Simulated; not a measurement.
# WCl6: bonding charge in real space, part 2 of 3

Aim: see in WCl6 how the density differs from that of free atoms, which states sit where, where a hole goes, how the functional moves the density and how compression changes the bonding charge. The geometry is as listed and is not relaxed.

DFT r2SCAN, scalar-relativistic, plane waves, PAW. The steps go on from the part before.

## (5) Removing 0.2 electron a cell

A uniform background keeps the cell neutral, and the atoms stay fixed.

input.yaml

```yaml
crystal:
  lattice:
    - [-3.044, 5.2723626582, 0.0]
    - [-6.088, 0.0, 0.0]
    - [-3.044, 1.7574542194, 5.56]
  atoms:
    - { symbol: W, position: [0.0, 0.0, 0.0] }
    - { symbol: Cl, position: [0.215, 0.625, 0.24] }
    - { symbol: Cl, position: [0.92, 0.215, 0.24] }
    - { symbol: Cl, position: [0.625, 0.92, 0.24] }
    - { symbol: Cl, position: [0.785, 0.375, 0.76] }
    - { symbol: Cl, position: [0.08, 0.785, 0.76] }
    - { symbol: Cl, position: [0.375, 0.08, 0.76] }
total_charge: 0.2
basis:
  ecutwfc: 500
  fft_grid_basis: typed
kpoints:
  mp_grid: { grid: [6, 6, 6] }
hamiltonian:
  xc: r2scan
scf:
  occupations: { method: gaussian, width: 0.05 }
output:
  forces: true
  stress: true
  eigenvalues: true
  bader: true
  write_density: true
  volumetric_format: npy
```

On the command line:

```bash
> dft run input.yaml --threads 2 --pin off --max-ram 4096MiB --backend cpu --events-out ev --progress --plain --runs-dir out
```

The log of the run:

```text
Warning: RAYON_NUM_THREADS=2 ignored (pool sized by the plan → 2); use --threads N
Engine: dft, aarch64-unknown-linux-gnu
Pseudopotentials: kind: paw
Pseudopotential: W, paw, valence charge 14, recommended cutoff 500 eV (meta_gga), W.paw
Pseudopotential: Cl, paw, valence charge 7, recommended cutoff 500 eV (meta_gga), Cl.paw
Functional definition: r2SCAN
  parameter k0 = 0.174
  parameter k1 = 0.065
  parameter a1 = 4.9479
  exchange = r2scan_x(k0 = k0, k1 = k1, a1 = a1)
  correlation = r2scan_c
Crystal: 7 atoms, lattice volume = 178.466 Å³
Basis set: ecut = 500 eV, 4497 PW (Γ), exchange–correlation on 180×180×192 points (64 copies of the dense FFT grid, shifted against one another)
Bands: 35, of which v1, the nominal top of the filled ones, is band 28 counted from 1 (27 counted from 0)
Symmetry: 6 space group operations
Space group: R-3 (ITA 148), of the structure as read, at distance tolerance 5.6e-5 Å
k-points: 40 of 216
Non-local potential: W, projectors of the file, l = 0: 3, l = 1: 2, l = 2: 2, l = 3: 1
Non-local potential: Cl, projectors of the file, l = 0: 2, l = 1: 2, l = 2: 2
PAW form: soft (Blöchl's): semilocal exchange-correlation on the pseudo side does not see the compensation charge
PAW frozen core: W, regenerated for the run's functional (the file was generated under x = pbe(κ = 0.804, μ = 0.2195149727645171), c = pbe(β = 0.06672455060314922))
PAW frozen core: Cl, regenerated for the run's functional (the file was generated under x = pbe(κ = 0.804, μ = 0.2195149727645171), c = pbe(β = 0.06672455060314922))
PAW one-centre angular grid: W, 590 points (default); XC on 160 Gauss nodes
PAW one-centre angular grid: Cl, 302 points (default); XC on 160 Gauss nodes
Initial density: superposition of atomic densities (neutral atoms scaled as one to the charged cell's electrons: chi_scale 0, normalization atom), corrected by the library's trained network
Initial wavefunctions: pseudopotential atomic-orbital guess
Functional: x = r2scan, c = r2scan; τ floored in thin density (d = 2e-4 eV/Å³)
SCF iter   1: F=—  HF=-16905.876758 eV  |F-HF|=—  |Δ(HF+E_count)|=         —  Δρ=5.83e-3  dr2=6.22e-2  dr2_τ=1.43e-1  ethr=1.77e-3  ⟨swp⟩=8.4  Hψ=6879  notcnv=0
preconditioner: auto → LDOS  [metal: Δε(μ)=0.005 eV  Ē_g=10.660 eV  σ=0.050 eV  W_gap=0.06  n_scr=32 (ndim 8)  ℏωp=19.2 eV  f_vac=0.058  D(μ)=6.50/eV (n_scr^D=58)  β→1.0]
SCF iter   2: F=—  HF=-16905.999790 eV  |F-HF|=—  |Δ(HF+E_count)|=   1.23e-1  Δρ=1.00e-2  dr2=5.36e-1  dr2_τ=3.47e-2  ethr=1.11e-4  ⟨swp⟩=3.0  Hψ=3240  notcnv=0  defer=80
SCF iter   3: F=—  HF=-16905.907892 eV  |F-HF|=—  |Δ(HF+E_count)|=   9.19e-2  Δρ=1.36e-3  dr2=1.01e-2  dr2_τ=5.82e-4  ethr=1.11e-4  ⟨swp⟩=3.0  Hψ=2930  notcnv=0  defer=80
SCF iter   4: F=—  HF=-16905.906322 eV  |F-HF|=—  |Δ(HF+E_count)|=   1.57e-3  Δρ=1.51e-4  dr2=3.29e-5  dr2_τ=7.55e-6  ethr=1.81e-5  ⟨swp⟩=2.2  Hψ=1782  notcnv=0  defer=80
SCF iter   5: F=—  HF=-16905.906218 eV  |F-HF|=—  |Δ(HF+E_count)|=   1.04e-4  Δρ=5.76e-5  dr2=7.62e-6  dr2_τ=5.89e-7  ethr=5.90e-8  ⟨swp⟩=2.1  Hψ=2351  notcnv=0  defer=80
SCF iter   6: F=—  HF=-16905.906217 eV  |F-HF|=—  |Δ(HF+E_count)|=   8.28e-7  Δρ=1.57e-5  dr2=5.21e-7  dr2_τ=2.89e-8  ethr=1.37e-8  ⟨swp⟩=2.0  Hψ=2040  notcnv=0  defer=80
SCF iter   7: F=-16905.906217 eV  HF=-16905.906217 eV  |F-HF|=7.77e-9  |Δ(HF+E_count)|=   9.42e-8  Δρ=4.53e-6  dr2=4.16e-8  dr2_τ=2.05e-9  ethr=1.79e-10  ⟨swp⟩=11.5  Hψ=6948  notcnv=0
SCF 1 converged in 7 iterations: F = -16905.906217 eV  dr2 = 4.16e-8
SCF converged after 7 iterations
Free energy (F): -16905.906217 eV
Harris-Foulkes:  -16905.906217 eV  (|F-HF|=7.77e-9)
Internal energy: -16905.897748 eV  (E = F + TS)
E sigma→0 (E₀):  -16905.901983 eV
Entropy (-TS):   -0.008469 eV (-1.210 meV/atom)
Fermi energy:    1.967563 eV
--- Per-component energies (eV) ---
  E_band       = -531.119340
  E_kinetic    = 1411.586398
  E_local      = -3566.134868  (includes V_loc(G=0)·N_el)
  E_nonlocal   = 168.874769
  E_hartree    = 1281.098556
  E_xc         = -869.236717
  E_vxc        = -1061.376666  (∫ρ·V_xc dr)
  E_paw        = -12589.906261  (= ΣΔE_a)
  E_vpaw       = -101.694977  (= ΣTr[D̂ρ^β])
  E_aug_tail   = 0.000177  (compensation charges beyond the density's cutoff)
  E_vtau       = 55.435250  (kinetic-family band-sum trace: ∫τ·v_τ [+ j·A + Jᵃ·Aᵃ] dr)
  E_ewald      = -2740.773412
  E_core_change = -1.406390  (= ΣΔE_core)
  E_smearing   = -0.008469  (= −TS)
  E_closure    = 0.000000  (closes the sum)
  E_deformation_potential = 2.024121  (in the stress; not in F)
  Σ components = -16905.906217   (vs F -16905.906217, Δ=0.00e0)
--- Forces (eV/Å), atoms counted from 1 ---
  atom   1  W     -0.00000000    -0.00000000     0.00000000
  atom   2  Cl     0.62643420     1.11761935     0.50706131
  atom   3  Cl    -1.28110385    -0.01630174     0.50706131
  atom   4  Cl     0.65466965    -1.10131761     0.50706131
  atom   5  Cl    -0.62643420    -1.11761935    -0.50706131
  atom   6  Cl     1.28110385     0.01630174    -0.50706131
  atom   7  Cl    -0.65466965     1.10131761    -0.50706131
  max |Σ_I F_I| component: 1.11e-16 eV/Å
--- Stress (GPa, compression-positive) ---
        6.419886       0.000000      -0.000000
       -0.000000       6.419886      -0.000000
       -0.000000      -0.000000       4.404175
  P = ⅓ Tr σ = 5.7480 GPa (57.480 kbar)
--- Band table (eV; the first three rows and the last of 40) ---
  k-point 0: bands = ["-74.6672", "-38.1916", "-38.1822", "-38.1822", "-13.3765", "-12.3233", "-12.3233", "-12.0302", "-11.8693", "-11.8693", "-2.7097", "-2.2422", "-2.2422", "-2.0392", "-1.6491", "-1.6491", "-0.8087", "-0.8087", "-0.7135", "0.5842", "1.1681", "1.2613", "1.2613", "1.7063", "1.7063", "1.7859", "1.7948", "1.7948", "4.0639", "4.3600", "4.3600", "8.3457", "8.3457", "10.3312", "11.2697"]
  k-point 1: bands = ["-74.6672", "-38.1916", "-38.1822", "-38.1822", "-13.3325", "-12.3138", "-12.3138", "-12.0964", "-11.8804", "-11.8804", "-2.5972", "-2.2526", "-2.2526", "-2.0153", "-1.6614", "-1.6614", "-0.6862", "-0.6862", "-0.6520", "0.5214", "1.0572", "1.0572", "1.2094", "1.4724", "1.7307", "1.7307", "1.8347", "1.8347", "4.1812", "4.4077", "4.4077", "8.2798", "8.2798", "10.6257", "11.3889"]
  k-point 2: bands = ["-74.6672", "-38.1916", "-38.1822", "-38.1822", "-13.2285", "-12.2932", "-12.2932", "-12.2440", "-11.9040", "-11.9040", "-2.4657", "-2.3137", "-2.3137", "-1.7732", "-1.5552", "-1.5552", "-0.5668", "-0.5668", "-0.5611", "0.4335", "0.7330", "0.8247", "0.8247", "1.3702", "1.6995", "1.6995", "1.8596", "1.8596", "4.3467", "4.4918", "4.4918", "8.1611", "8.1611", "11.2664", "11.5734"]
  k-point 39: bands = ["-74.6672", "-38.1916", "-38.1822", "-38.1822", "-13.0932", "-12.3793", "-12.3107", "-12.1283", "-12.0225", "-11.9792", "-2.4538", "-2.3762", "-2.2096", "-1.7290", "-1.6438", "-1.4376", "-0.7234", "-0.5214", "-0.3853", "0.4374", "0.8436", "0.9570", "1.0148", "1.2057", "1.2769", "1.7149", "1.8168", "1.9597", "4.2971", "4.3638", "4.5991", "8.0905", "8.3027", "11.6154", "11.7170"]
--- Bader charges: 7 sites ---
  site symbol  charge [e]  shift [e]
     0      W      2.5584     0.0035
     1     Cl     -0.3931     0.0006
     2     Cl     -0.3931     0.0006
     3     Cl     -0.3931     0.0006
     4     Cl     -0.3931     0.0006
     5     Cl     -0.3931     0.0006
     6     Cl     -0.3931     0.0006
  estimated error of the sums over rays = 2.7e-4 e
```

Run time: 44 s. Hardware: 2 threads of Arm Neoverse V2, shared host; peak memory 0.95 GiB.

Change of density for each electron removed.

Density after less before, for each carrier, in a lattice plane of the grid's cell (edges 6.09 and 6.09 Å, at 0.240 of the third edge), which holds Cl.

Values in 10⁻³ per Å³, 12 rows by 12 columns:
```
 -2.93  -1.80  -1.52  -1.32  -1.64  -4.56  -4.02   6.68   7.18  -0.85  -3.84  -3.26
 -3.96  -4.07  -7.54  -6  -2.59  -2.61  -7.76 -22.17 -50.94 -21.08  -4.71  -2.73
 -5.77  -2.91 -14.64 -29.40 -11.62  -3.07  -3.30 -11.76 -29.35 -26.89  -7.82  -1.73
 -7.28 -22.06   3.23 -45.06 -33.51  -8.37  -1.97  -2.78  -6.98  -9.48  -5.24  -1.51
 -4.49 -25.94 -52.31   3.04 -20.80 -13.21  -3.14  -1.24  -1.82  -2.63  -2.24  -1.29
 -2  -8.71 -28.45 -25.18  -3.93  -8.27  -3.65  -1.91  -2.96  -3.67  -2.86  -1.78
 -3  -2.58  -6.70 -11.78  -8.63  -4.89  -2.70  -2.65  -7.29 -13.01  -9.29  -5.18
 -9.33  -4.12  -1.91  -2.76  -3.45  -2.73  -1.69  -2.14  -9.39 -30.13 -27.04  -2.29
-26.25 -14.27  -3.40  -1.23  -1.81  -2.71  -2.37  -1.37  -4.86 -25.55 -49.44   6.85
-50.86 -32.79  -8.10  -2  -2.84  -7.20 -10.34  -5.94  -1.78  -6.73 -16.57   7.69
-20.02 -27.14 -10.04  -2.80  -3.49 -12.06 -30.69 -30.21  -9.47  -2.05  -3.93  -2.68
 -5.53  -7.37  -4.86  -2.16  -2.65  -8.20 -22.28 -52.36 -23.29  -6.25  -2.98  -3.84
```
Columns run along the first of these edges and rows up along the second, over one cell in 12 and 12 even steps from the bottom left corner. Atoms in the plane (fractional): Cl at (0.21, 0.62), Cl at (0.92, 0.21), Cl at (0.62, 0.92).

**On which atoms does the carrier sit?**

In space (atomic cells sized by Bader volumes, not orbital character) the change of density that the hole brings, screening included, divides as Cl over 95 % and W little; this need not match the band edge's orbital character. Outside the cores it is densest at the edge of the Cl core regions. There is almost no counter-flow of charge.

[end of part 2 of 3]
